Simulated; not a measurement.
SrMg:

```xyz
6
Lattice="4.1728 0.0000 0.0000 -2.0864 3.6137 0.0000 0.0000 0.0000 16.0088" Properties=species:S:1:pos:R:3 pbc="T T T"
Sr    0.0000    0.0000    5.0790
Sr    2.0864    1.2046    8.5206
Sr    0.0000    0.0000   15.7304
Mg    2.0864    1.2046    2.4152
Mg    0.0000    0.0000   11.1950
Mg    2.0864    1.2046   13.0906
```

The cell comes from a database or a generator and needn't be the stable form of this composition.

```yaml
Program: an electronic-structure code
Task: single point
Functional: PBE
Potentials_or_basis: built-in PAW
Cutoff: "420 eV (not typed: the program's choice for these potentials)"
k_mesh: 7 × 7 × 2
Occupations: fermi-dirac, width 0.05 eV
Spin: no spin polarisation
```

On this cell: pressure 0.2 GPa; largest force 0.098 eV/Å; band gap on the k mesh none (metal or under the smearing width).

The same run follows on a disturbed copy (atoms moved at random, drawn with an rms of 0.05 Å):

```
Sr Mg
1.0
     4.17278    0.00000    0.00000
    -2.08639    3.61374    0.00000
     0.00000    0.00000   16.00879
Sr Mg
3 3
Direct
  0.99980 0.00298 0.31768
  0.66116 0.32628 0.53199
  0.99136 0.99599 0.98550
  0.66061 0.32428 0.15051
  0.00500 0.00101 0.69930
  0.67405 0.34542 0.81810
```

Problem. What does the disturbed cell give?

Solution. The energy (extrapolated to zero smearing) moves by +1.2 meV/atom; pressure 0.2 GPa; largest force 0.118 eV/Å; band gap on the k mesh none (metal or under the smearing width).

Forces in eV/Å, atoms in the order of the input:
```
Sr   0.000 -0.028 -0.056
Sr   0.015  0.020  0.115
Sr   0.026  0.019 -0.112
Mg  -0.013  0.032  0.061
Mg  -0.024  0.022 -0.008
Mg  -0.005 -0.065  0.000
```

Stress tensor (GPa, compression positive):
```
-0.12  0.00 -0.01
 0.00 -0.11 -0.02
-0.01 -0.02  0.76
```

Time and hardware: of two timed runs behind this (PBE single point; inputs of 6 atoms), the shorter took 9.2 s of wall time and the longer 36 s, on 2 threads of Intel Xeon at 2.5 GHz (Skylake/Cascade Lake). Launch command: `dft run input.yaml --threads 2 --pin off --max-ram 5120MiB --backend cpu --events-out ev --progress --plain --runs-dir out`. The hosts were shared, so the times are rough. The program was a development build.
